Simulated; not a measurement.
# F on a Ta(100) slab cut from the Fm-3m phase: an adsorbate moved over the surface, part 3 of 4

Aim: map the energy of F on a Ta(100) slab cut from the Fm-3m phase (12 atoms of substrate and one adsorbate in a 2 × 2 cell) over two coordinates, and find its wells, ridges and stiffness.

DFT PBE, scalar-relativistic, plane waves, PAW. Earlier steps stand in the parts before.

**6. The run at (0/6, 3/6) of the map's two axes**

File input.yaml:

```yaml
crystal:
  lattice:
    - [5.9723607034, 0.0, 0.0]
    - [0.0, 5.9723607034, 0.0]
    - [0.0, 0.0, 19.6753827645]
  atoms:
    - { symbol: Ta, position: [0.25, 0.25, 0.2032997298] }
    - { symbol: Ta, position: [0.25, 0.75, 0.2032997298] }
    - { symbol: Ta, position: [0.75, 0.25, 0.2032997298] }
    - { symbol: Ta, position: [0.75, 0.75, 0.2032997298] }
    - { symbol: Ta, position: [0.0, 0.0, 0.3094166862] }
    - { symbol: Ta, position: [0.0, 0.5, 0.3094166862] }
    - { symbol: Ta, position: [0.5, 0.0, 0.3094166862] }
    - { symbol: Ta, position: [0.5, 0.5, 0.3094166862] }
    - { symbol: Ta, position: [0.25, 0.25, 0.4155132768] }
    - { symbol: Ta, position: [0.25, 0.75, 0.4155132768] }
    - { symbol: Ta, position: [0.75, 0.25, 0.4155132768] }
    - { symbol: Ta, position: [0.75, 0.75, 0.4155132768] }
    - { symbol: F, position: [0.25, 0.5, 0.4846237784] }
basis:
  ecutwfc: 420
kpoints:
  mp_grid: { grid: [5, 5, 1] }
hamiltonian:
  xc: pbe
  pseudopotentials: { kind: paw, paw: { folder: soft_1 } }
scf:
  occupations: { method: gaussian, width: 0.1 }
output:
  forces: true
  eigenvalues: true
relax:
  adjacent_minimum: "off"
  f_tol: 0.025
  max_steps: 16
  constraints:
    - { sites: [0, 1, 2, 3, 4, 5, 6, 7, 8, 9, 10, 11] }
    - { sites: [12], fix: xy }
efield:
  axis: 3
  dipole_correction: true
  ramp_width: 0.04
```

Started as:

```
dft run input.yaml --threads 4 --pin off --max-ram 12288MiB --backend cpu --events-out ev --progress --plain --runs-dir out
```

Standard output:

```text
[... 65 lines left out ...]
SCF 4 converged in 5 iterations: F = -119995.003190 eV  dr2 = 5.27e-8
relax step   4: F+E_penalty+E_count = -119995.00319027 eV  Δ(F+E_penalty+E_count) = -7.892e-5 eV  max|allowed force component| = 3.851e-6 eV/Å  Δτ_max = 0.0038 Å  (5 SCF iters, accepted)
SCF converged after 5 iterations
Free energy (F): -119995.003190 eV
Harris-Foulkes:  -119995.003190 eV  (|F-HF|=5.15e-9)
Internal energy: -119994.934944 eV  (E = F + TS)
E sigma→0 (E₀):  -119994.969067 eV
Entropy (-TS):   -0.068246 eV (-5.250 meV/atom)
Fermi energy:    3.083214 eV
Dipole field:    D = -0.001966 V/Å  (p = -0.007626 e·Å, saw-weighted, corrected)
Work function:   Φ+ = 4.5852 eV   Φ− = 4.5464 eV
Levels:          The Fermi level and band energies are counted from a zero that moves with the ramp; work functions are not
--- Per-component energies (eV) ---
  E_band       = -3837.530746
  E_kinetic    = 4872.138502
  E_local      = -107549.880295  (includes V_loc(G=0)·N_el)
  E_nonlocal   = -46.350942
  E_hartree    = 51530.479647
  E_xc         = -3906.606332
  E_vxc        = -2868.444679  (∫ρ·V_xc dr)
  E_paw        = -99857.313075  (= ΣΔE_a)
  E_vpaw       = -1305.754963  (= ΣTr[D̂ρ^β])
  E_aug_tail   = 0.001760  (compensation charges beyond the density's cutoff)
  E_efield     = 0.000007  (sawtooth field / dipole correction)
  E_vefield    = -0.167978  (∫n·V_field dr)
  E_ewald      = 34962.595782
  E_smearing   = -0.068246  (= −TS)
  E_closure    = -0.000000  (closes the sum)
  Σ components = -119995.003190   (vs F -119995.003190, Δ=0.00e0)
--- Forces (eV/Å), atoms counted from 1 ---
  atom   1  Ta     0.00000000    -0.06967581     0.02132461
  atom   2  Ta     0.00000000     0.06967581     0.02132461
  atom   3  Ta     0.00000000    -0.03359141    -0.03110790
  atom   4  Ta     0.00000000     0.03359141    -0.03110790
  atom   5  Ta     0.01337684     0.00000000     0.08665826
  atom   6  Ta    -0.02769972     0.00000000     0.09872774
  atom   7  Ta    -0.01337684     0.00000000     0.08665826
  atom   8  Ta     0.02769972     0.00000000     0.09872774
  atom   9  Ta     0.00000000     0.04884583     0.39077410
  atom  10  Ta     0.00000000    -0.04884583     0.39077410
  atom  11  Ta     0.00000000    -0.07234023    -0.56645710
  atom  12  Ta     0.00000000     0.07234023    -0.56645710
  atom  13  F      0.00000000     0.00000000     0.00000385
  max |Σ_I F_I| component: 1.57e-4 eV/Å
--- Band table (eV; the first three rows and the last of 9) ---
  k-point 0: bands = ["-65.1739", "-65.1435", "-65.0238", "-64.9914", "-64.9873", "-64.9856", "-64.9584", "-64.9559", "-64.7871", "-64.7639", "-64.7467", "-64.7191", "-32.0043", "-31.8933", "-31.8817", "-31.8755", "-31.8417", "-31.8203", "-31.7973", "-31.7422", "-31.7277", "-31.6829", "-31.6462", "-31.6226", "-31.6216", "-31.5382", "-31.4946", "-31.4580", "-31.3676", "-31.3464", "-31.3439", "-31.2969", "-31.2550", "-31.2472", "-31.2190", "-31.2028", "-31.2001", "-31.1324", "-31.1310", "-31.1284", "-31.1215", "-31.0563", "-31.0465", "-31.0293", "-30.9887", "-30.9809", "-30.9556", "-30.9303", "-21.6171", "-4.4816", "-3.8665", "-3.7029", "-3.1080", "-2.1749", "-1.3430", "-1.3223", "-1.2815", "-0.9964", "-0.9003", "-0.8526", "-0.6102", "-0.1421", "-0.0039", "0.0774", "0.1446", "0.3145", "0.4277", "1.1243", "1.8122", "1.8414", "2.0828", "2.1546", "2.1941", "2.2543", "2.4153", "2.4306", "2.5896", "2.7003", "2.8216", "2.8359", "2.8777", "3.1240", "3.4006", "3.4665", "3.4977", "3.5744", "3.6000", "3.7731", "3.8149", "3.9508", "4.0245", "4.6761", "4.7300", "4.7857", "4.8301", "5.2367", "5.2514", "5.2686"]
[... 3 lines left out ...]
--- Relaxed structure (4 steps of the walk, 4 accepted, 0 SCFs on fresh bases) ---
  F+E_penalty+E_count = -119995.00319027 eV   max|allowed force component| = 3.851e-6 eV/Å
  atoms:
    - { symbol: Ta, position: [0.25, 0.25, 0.2032997298] }
    - { symbol: Ta, position: [0.25, 0.75, 0.2032997298] }
    - { symbol: Ta, position: [0.75, 0.25, 0.2032997298] }
    - { symbol: Ta, position: [0.75, 0.75, 0.2032997298] }
    - { symbol: Ta, position: [0.0, 0.0, 0.3094166862] }
    - { symbol: Ta, position: [0.0, 0.5, 0.3094166862] }
    - { symbol: Ta, position: [0.5, 0.0, 0.3094166862] }
    - { symbol: Ta, position: [0.5, 0.5, 0.3094166862] }
    - { symbol: Ta, position: [0.25, 0.25, 0.41551327679999994] }
    - { symbol: Ta, position: [0.25, 0.75, 0.41551327679999994] }
    - { symbol: Ta, position: [0.75, 0.25, 0.41551327679999994] }
    - { symbol: Ta, position: [0.75, 0.75, 0.41551327679999994] }
    - { symbol: F, position: [0.25, 0.5, 0.4936169758246874] }
```

Wall time 72 s (4 threads of Arm Neoverse V1, shared host); peak memory 1.7 GiB.

Over 4 steps the energy fell by 0.191 eV, and no atom moved more than 0.18 Å.

This gives work function 4.59 eV (top face), 4.55 eV (bottom face); dipole along +c -0.008 e·Å per cell.

**7. Point (1/6, 2/6) of the map's two axes**

Edit input.yaml of step 6 so:

```diff
@@ -18,3 +18,3 @@
     - { symbol: Ta, position: [0.75, 0.75, 0.4155132768] }
-    - { symbol: F, position: [0.25, 0.5, 0.4846237784] }
+    - { symbol: F, position: [0.3333333333, 0.4166666667, 0.4978382608] }
 basis:
```

Started as:

```
dft run input.yaml --threads 4 --pin off --max-ram 12288MiB --backend cpu --events-out ev --progress --plain --runs-dir out
```

Standard output:

```text
[... 55 lines left out ...]
SCF 3 converged in 5 iterations: F = -119994.772856 eV  dr2 = 3.74e-8
relax step   3: F+E_penalty+E_count = -119994.77285631 eV  Δ(F+E_penalty+E_count) = -2.587e-4 eV  max|allowed force component| = 1.904e-3 eV/Å  Δτ_max = 0.0062 Å  (5 SCF iters, accepted)
SCF converged after 5 iterations
Free energy (F): -119994.772856 eV
Harris-Foulkes:  -119994.772856 eV  (|F-HF|=1.82e-9)
Internal energy: -119994.700799 eV  (E = F + TS)
E sigma→0 (E₀):  -119994.736828 eV
Entropy (-TS):   -0.072057 eV (-5.543 meV/atom)
Fermi energy:    3.050367 eV
Dipole field:    D = -0.008004 V/Å  (p = -0.031044 e·Å, saw-weighted, corrected)
Work function:   Φ+ = 4.6964 eV   Φ− = 4.5388 eV
Levels:          The Fermi level and band energies are counted from a zero that moves with the ramp; work functions are not
--- Per-component energies (eV) ---
  E_band       = -3841.543870
  E_kinetic    = 4871.675067
  E_local      = -107179.125934  (includes V_loc(G=0)·N_el)
  E_nonlocal   = -46.359354
  E_hartree    = 51343.460547
  E_xc         = -3906.453036
  E_vxc        = -2868.210963  (∫ρ·V_xc dr)
  E_paw        = -99857.212788  (= ΣΔE_a)
  E_vpaw       = -1305.617477  (= ΣTr[D̂ρ^β])
  E_aug_tail   = 0.001829  (compensation charges beyond the density's cutoff)
  E_efield     = 0.000124  (sawtooth field / dipole correction)
  E_vefield    = -0.847043  (∫n·V_field dr)
  E_ewald      = 34779.312748
  E_smearing   = -0.072057  (= −TS)
  E_closure    = -0.000000  (closes the sum)
  Σ components = -119994.772856   (vs F -119994.772856, Δ=0.00e0)
--- Forces (eV/Å), atoms counted from 1 ---
  atom   1  Ta    -0.02379318    -0.04917940     0.16639183
  atom   2  Ta    -0.02171981     0.02025452    -0.00547081
  atom   3  Ta     0.02970186    -0.00639536    -0.01884525
  atom   4  Ta     0.06351217     0.04792699    -0.04928148
  atom   5  Ta    -0.12331385    -0.19125650    -0.00766779
  atom   6  Ta    -0.09631566     0.03148662     0.02927754
  atom   7  Ta     0.02687034    -0.13815485     0.03667492
  atom   8  Ta     0.03435516     0.02889990     0.04839445
  atom   9  Ta    -0.37624096    -0.33889003     0.57065188
  atom  10  Ta     0.15464872     0.24022861     0.05382990
  atom  11  Ta     0.39888136     0.03942213    -0.47878462
  atom  12  Ta     0.15647829     0.09965788    -0.34710681
  atom  13  F     -0.22305957     0.21603108     0.00190396
  max |Σ_I F_I| component: 3.23e-5 eV/Å
--- Band table (eV; the first three rows and the last of 13) ---
  k-point 0: bands = ["-65.2501", "-65.1026", "-65.0708", "-65.0494", "-65.0342", "-65.0297", "-64.9991", "-64.9785", "-64.8247", "-64.8028", "-64.7950", "-64.7677", "-32.0846", "-31.9411", "-31.9316", "-31.8993", "-31.8613", "-31.8584", "-31.8453", "-31.7740", "-31.7697", "-31.7108", "-31.7025", "-31.6869", "-31.6294", "-31.5814", "-31.5300", "-31.4967", "-31.4035", "-31.3933", "-31.3591", "-31.3417", "-31.2952", "-31.2893", "-31.2593", "-31.2536", "-31.1959", "-31.1759", "-31.1756", "-31.1705", "-31.1661", "-31.1014", "-31.0846", "-31.0771", "-31.0260", "-31.0206", "-30.9945", "-30.9831", "-21.3230", "-4.4911", "-3.5626", "-3.3276", "-3.0121", "-2.1868", "-1.3708", "-1.3491", "-1.3116", "-1.0171", "-0.9528", "-0.9262", "-0.6626", "-0.1857", "-0.0251", "0.0088", "0.1427", "0.2163", "0.3767", "1.0573", "1.7509", "1.8023", "2.0960", "2.1231", "2.1680", "2.1911", "2.3607", "2.3964", "2.5343", "2.6600", "2.7774", "2.7907", "2.8925", "3.0548", "3.2842", "3.4325", "3.4535", "3.5489", "3.5561", "3.7341", "3.7568", "3.7771", "4.0801", "4.6550", "4.6793", "4.7432", "4.8571", "5.1572", "5.2295", "5.2885"]
[... 3 lines left out ...]
--- Relaxed structure (3 steps of the walk, 3 accepted, 0 SCFs on fresh bases) ---
  F+E_penalty+E_count = -119994.77285631 eV   max|allowed force component| = 1.904e-3 eV/Å
  atoms:
    - { symbol: Ta, position: [0.25, 0.25, 0.2032997298] }
    - { symbol: Ta, position: [0.25, 0.75, 0.2032997298] }
    - { symbol: Ta, position: [0.75, 0.25, 0.2032997298] }
    - { symbol: Ta, position: [0.75, 0.75, 0.2032997298] }
    - { symbol: Ta, position: [0.0, 0.0, 0.3094166862] }
    - { symbol: Ta, position: [0.0, 0.5, 0.3094166862] }
    - { symbol: Ta, position: [0.5, 0.0, 0.3094166862] }
    - { symbol: Ta, position: [0.5, 0.5, 0.3094166862] }
    - { symbol: Ta, position: [0.25, 0.25, 0.41551327679999994] }
    - { symbol: Ta, position: [0.25, 0.75, 0.41551327679999994] }
    - { symbol: Ta, position: [0.75, 0.25, 0.41551327679999994] }
    - { symbol: Ta, position: [0.75, 0.75, 0.41551327679999994] }
    - { symbol: F, position: [0.3333333333, 0.4166666667, 0.4992457380565611] }
```

Wall time 77 s (4 threads of Arm Neoverse V1, shared host); peak memory 1.8 GiB.

The relaxation lowered the energy by 0.005 eV over 3 steps; the largest move was 0.03 Å.

From the log: work function 4.70 eV (top face), 4.54 eV (bottom face); dipole along +c -0.031 e·Å per cell.

**8. Point (2/6, 3/6) of the map's two axes**

Edit input.yaml of step 7 so:

```diff
@@ -18,3 +18,3 @@
     - { symbol: Ta, position: [0.75, 0.75, 0.4155132768] }
-    - { symbol: F, position: [0.3333333333, 0.4166666667, 0.4978382608] }
+    - { symbol: F, position: [0.4166666667, 0.5, 0.471778525] }
 basis:
```

Started as:

```
dft run input.yaml --threads 4 --pin off --max-ram 12288MiB --backend cpu --events-out ev --progress --plain --runs-dir out
```

Standard output:

```text
[... 65 lines left out ...]
SCF 4 converged in 4 iterations: F = -119994.587800 eV  dr2 = 4.24e-8
relax step   4: F+E_penalty+E_count = -119994.58780029 eV  Δ(F+E_penalty+E_count) = -6.213e-6 eV  max|allowed force component| = 1.178e-2 eV/Å  Δτ_max = 0.0000 Å  (4 SCF iters, accepted)
SCF converged after 4 iterations
Free energy (F): -119994.587800 eV
Harris-Foulkes:  -119994.587800 eV  (|F-HF|=9.04e-9)
Internal energy: -119994.517622 eV  (E = F + TS)
E sigma→0 (E₀):  -119994.552711 eV
Entropy (-TS):   -0.070178 eV (-5.398 meV/atom)
Fermi energy:    3.106588 eV
Dipole field:    D = 0.002678 V/Å  (p = 0.010386 e·Å, saw-weighted, corrected)
Work function:   Φ+ = 4.5108 eV   Φ− = 4.5635 eV
Levels:          The Fermi level and band energies are counted from a zero that moves with the ramp; work functions are not
--- Per-component energies (eV) ---
  E_band       = -3832.996045
  E_kinetic    = 4871.584667
  E_local      = -107941.174728  (includes V_loc(G=0)·N_el)
  E_nonlocal   = -46.689397
  E_hartree    = 51728.344176
  E_xc         = -3906.414368
  E_vxc        = -2868.188025  (∫ρ·V_xc dr)
  E_paw        = -99857.006357  (= ΣΔE_a)
  E_vpaw       = -1305.379539  (= ΣTr[D̂ρ^β])
  E_aug_tail   = 0.001832  (compensation charges beyond the density's cutoff)
  E_efield     = 0.000014  (sawtooth field / dipole correction)
  E_vefield    = 0.176215  (∫n·V_field dr)
  E_ewald      = 35156.836539
  E_smearing   = -0.070178  (= −TS)
  E_closure    = 0.000000  (closes the sum)
  Σ components = -119994.587800   (vs F -119994.587800, Δ=0.00e0)
--- Forces (eV/Å), atoms counted from 1 ---
  atom   1  Ta    -0.03532000    -0.03282002     0.00145485
  atom   2  Ta    -0.03532000     0.03282002     0.00145485
  atom   3  Ta     0.07443229    -0.05240865    -0.01867943
  atom   4  Ta     0.07443229     0.05240865    -0.01867943
  atom   5  Ta    -0.00503723     0.00000000    -0.10530906
  atom   6  Ta    -0.02638383     0.00000000     0.04199615
  atom   7  Ta    -0.09415901     0.00000000     0.05498140
  atom   8  Ta     0.05599052     0.00000000    -0.39394421
  atom   9  Ta    -0.12926471    -0.06735812     0.40484929
  atom  10  Ta    -0.12926471     0.06735812     0.40484929
  atom  11  Ta     0.38775894    -0.00944261    -0.18059052
  atom  12  Ta     0.38775894     0.00944261    -0.18059052
  atom  13  F     -0.52565279     0.00000000    -0.01177725
  max |Σ_I F_I| component: 2.93e-5 eV/Å
--- Band table (eV; the first three rows and the last of 9) ---
  k-point 0: bands = ["-65.1298", "-65.0995", "-65.0206", "-64.9909", "-64.9904", "-64.9581", "-64.9573", "-64.9290", "-64.7595", "-64.7468", "-64.7065", "-64.6912", "-31.9387", "-31.8633", "-31.8537", "-31.8479", "-31.8139", "-31.7982", "-31.7932", "-31.7122", "-31.7065", "-31.6549", "-31.6450", "-31.5925", "-31.5778", "-31.5325", "-31.5105", "-31.4263", "-31.3343", "-31.3286", "-31.2981", "-31.2817", "-31.2292", "-31.2279", "-31.2093", "-31.1803", "-31.1737", "-31.1450", "-31.1096", "-31.1033", "-31.0947", "-31.0506", "-31.0096", "-30.9884", "-30.9528", "-30.9511", "-30.9243", "-30.9194", "-21.5650", "-4.4408", "-3.7349", "-3.6566", "-3.3292", "-2.0418", "-1.2986", "-1.2878", "-1.2183", "-0.9290", "-0.8728", "-0.8539", "-0.4823", "-0.1300", "0.0742", "0.1008", "0.2559", "0.3027", "0.5669", "1.1046", "1.7430", "1.8508", "2.1638", "2.1836", "2.2143", "2.2483", "2.4138", "2.5112", "2.5903", "2.7383", "2.8219", "2.8415", "2.8833", "2.9918", "3.3348", "3.4997", "3.5094", "3.6237", "3.6242", "3.7657", "3.8153", "3.8271", "4.4502", "4.6954", "4.7420", "4.7464", "5.0723", "5.2319", "5.2399", "5.3719"]
[... 3 lines left out ...]
--- Relaxed structure (4 steps of the walk, 4 accepted, 0 SCFs on fresh bases) ---
  F+E_penalty+E_count = -119994.58780029 eV   max|allowed force component| = 1.178e-2 eV/Å
  atoms:
    - { symbol: Ta, position: [0.25, 0.25, 0.2032997298] }
    - { symbol: Ta, position: [0.25, 0.75, 0.2032997298] }
    - { symbol: Ta, position: [0.75, 0.25, 0.2032997298] }
    - { symbol: Ta, position: [0.75, 0.75, 0.2032997298] }
    - { symbol: Ta, position: [0.0, 0.0, 0.3094166862] }
    - { symbol: Ta, position: [0.0, 0.5, 0.3094166862] }
    - { symbol: Ta, position: [0.5, 0.0, 0.3094166862] }
    - { symbol: Ta, position: [0.5, 0.5, 0.3094166862] }
    - { symbol: Ta, position: [0.25, 0.25, 0.41551327679999994] }
    - { symbol: Ta, position: [0.25, 0.75, 0.41551327679999994] }
    - { symbol: Ta, position: [0.75, 0.25, 0.41551327679999994] }
    - { symbol: Ta, position: [0.75, 0.75, 0.41551327679999994] }
    - { symbol: F, position: [0.4166666667, 0.5, 0.4866939008096758] }
```

It took 71 s on 4 threads of Arm Neoverse V1, shared host; peak memory 1.7 GiB.

The relaxation lowered the energy by 0.293 eV over 4 steps; the largest move was 0.29 Å.

From the log: work function 4.51 eV (top face), 4.56 eV (bottom face); dipole along +c 0.010 e·Å per cell.

**9. Grid point (1/6, 1/6) of the map's two axes**

Edit input.yaml of step 8 so:

```diff
@@ -18,3 +18,3 @@
     - { symbol: Ta, position: [0.75, 0.75, 0.4155132768] }
-    - { symbol: F, position: [0.4166666667, 0.5, 0.471778525] }
+    - { symbol: F, position: [0.3333333333, 0.3333333333, 0.5072527097] }
 basis:
```

Started as:

```
dft run input.yaml --threads 4 --pin off --max-ram 12288MiB --backend cpu --events-out ev --progress --plain --runs-dir out
```

Standard output:

```text
[... 47 lines left out ...]
SCF 2 converged in 5 iterations: F = -119994.723100 eV  dr2 = 7.97e-8
relax step   2: F+E_penalty+E_count = -119994.72309974 eV  Δ(F+E_penalty+E_count) = -2.219e-4 eV  max|allowed force component| = 2.283e-2 eV/Å  Δτ_max = 0.0039 Å  (5 SCF iters, accepted)
SCF converged after 5 iterations
Free energy (F): -119994.723100 eV
Harris-Foulkes:  -119994.723100 eV  (|F-HF|=3.41e-8)
Internal energy: -119994.643486 eV  (E = F + TS)
E sigma→0 (E₀):  -119994.683293 eV
Entropy (-TS):   -0.079614 eV (-6.124 meV/atom)
Fermi energy:    3.020277 eV
Dipole field:    D = -0.013949 V/Å  (p = -0.054101 e·Å, saw-weighted, corrected)
Work function:   Φ+ = 4.8028 eV   Φ− = 4.5283 eV
Levels:          The Fermi level and band energies are counted from a zero that moves with the ramp; work functions are not
--- Per-component energies (eV) ---
  E_band       = -3846.153650
  E_kinetic    = 4871.819224
  E_local      = -106674.376986  (includes V_loc(G=0)·N_el)
  E_nonlocal   = -46.228923
  E_hartree    = 51089.125676
  E_xc         = -3906.462896
  E_vxc        = -2868.203107  (∫ρ·V_xc dr)
  E_paw        = -99857.274031  (= ΣΔE_a)
  E_vpaw       = -1305.677620  (= ΣTr[D̂ρ^β])
  E_aug_tail   = 0.001797  (compensation charges beyond the density's cutoff)
  E_efield     = 0.000377  (sawtooth field / dipole correction)
  E_vefield    = -1.670672  (∫n·V_field dr)
  E_ewald      = 34528.752276
  E_smearing   = -0.079614  (= −TS)
  E_closure    = 0.000000  (closes the sum)
  Σ components = -119994.723100   (vs F -119994.723100, Δ=0.00e0)
--- Forces (eV/Å), atoms counted from 1 ---
  atom   1  Ta    -0.03387341    -0.03387341     0.31344142
  atom   2  Ta     0.01112229    -0.00338200    -0.00440595
  atom   3  Ta    -0.00338200     0.01112229    -0.00440595
  atom   4  Ta     0.02885399     0.02885399    -0.05707580
  atom   5  Ta    -0.23953998    -0.23953998    -0.07331008
  atom   6  Ta    -0.16923271     0.14310047    -0.03321608
  atom   7  Ta     0.14310047    -0.16923271    -0.03321608
  atom   8  Ta     0.08675161     0.08675161     0.02868726
  atom   9  Ta    -0.31893361    -0.31893361     0.90705904
  atom  10  Ta     0.04272342     0.36989977    -0.40774826
  atom  11  Ta     0.36989977     0.04272342    -0.40774826
  atom  12  Ta     0.06986511     0.06986511    -0.25105811
  atom  13  F      0.01263321     0.01263321     0.02283040
  max |Σ_I F_I| component: 1.66e-4 eV/Å
--- Band table (eV; the first three rows and the last of 9) ---
  k-point 0: bands = ["-65.2973", "-65.1199", "-65.0992", "-65.0953", "-65.0766", "-65.0704", "-65.0377", "-64.9857", "-64.8667", "-64.8444", "-64.8429", "-64.8135", "-32.1611", "-31.9793", "-31.9741", "-31.9373", "-31.8993", "-31.8942", "-31.8882", "-31.8069", "-31.8058", "-31.7621", "-31.7294", "-31.7279", "-31.6628", "-31.6167", "-31.5604", "-31.5265", "-31.4386", "-31.4362", "-31.3829", "-31.3815", "-31.3308", "-31.3295", "-31.2983", "-31.2969", "-31.2221", "-31.2161", "-31.2130", "-31.2003", "-31.1989", "-31.1409", "-31.1340", "-31.1212", "-31.0659", "-31.0641", "-31.0319", "-31.0299", "-21.1010", "-4.5206", "-3.4135", "-2.8892", "-2.8859", "-2.2730", "-1.4195", "-1.3791", "-1.3540", "-1.0487", "-1.0470", "-0.9603", "-0.7570", "-0.2336", "-0.0841", "-0.0464", "0.1209", "0.1243", "0.2823", "0.9987", "1.7255", "1.7544", "2.0863", "2.0898", "2.1072", "2.1609", "2.3198", "2.3372", "2.4819", "2.6186", "2.7386", "2.7594", "2.9597", "3.0330", "3.2048", "3.3953", "3.4096", "3.5068", "3.5135", "3.6871", "3.6980", "3.7610", "3.9096", "4.6221", "4.6235", "4.7317", "4.8057", "5.0864", "5.1964", "5.2866"]
[... 3 lines left out ...]
--- Relaxed structure (2 steps of the walk, 2 accepted, 0 SCFs on fresh bases) ---
  F+E_penalty+E_count = -119994.72309974 eV   max|allowed force component| = 2.283e-2 eV/Å
  atoms:
    - { symbol: Ta, position: [0.25, 0.25, 0.2032997298] }
    - { symbol: Ta, position: [0.25, 0.75, 0.2032997298] }
    - { symbol: Ta, position: [0.75, 0.25, 0.2032997298] }
    - { symbol: Ta, position: [0.75, 0.75, 0.2032997298] }
    - { symbol: Ta, position: [0.0, 0.0, 0.3094166862] }
    - { symbol: Ta, position: [0.0, 0.5, 0.3094166862] }
    - { symbol: Ta, position: [0.5, 0.0, 0.3094166862] }
    - { symbol: Ta, position: [0.5, 0.5, 0.3094166862] }
    - { symbol: Ta, position: [0.25, 0.25, 0.41551327679999994] }
    - { symbol: Ta, position: [0.25, 0.75, 0.41551327679999994] }
    - { symbol: Ta, position: [0.75, 0.25, 0.41551327679999994] }
    - { symbol: Ta, position: [0.75, 0.75, 0.41551327679999994] }
    - { symbol: F, position: [0.3333333333, 0.3333333333, 0.5074497058117713] }
```

It took 39 s on 4 threads of Arm Neoverse V1, shared host; peak memory 1.7 GiB.

Over 2 steps the energy fell by 0.000 eV, and no atom moved more than 0.00 Å.

From the log: work function 4.80 eV (top face), 4.53 eV (bottom face); dipole along +c -0.054 e·Å per cell.

(Continued in part 4 of 4.)
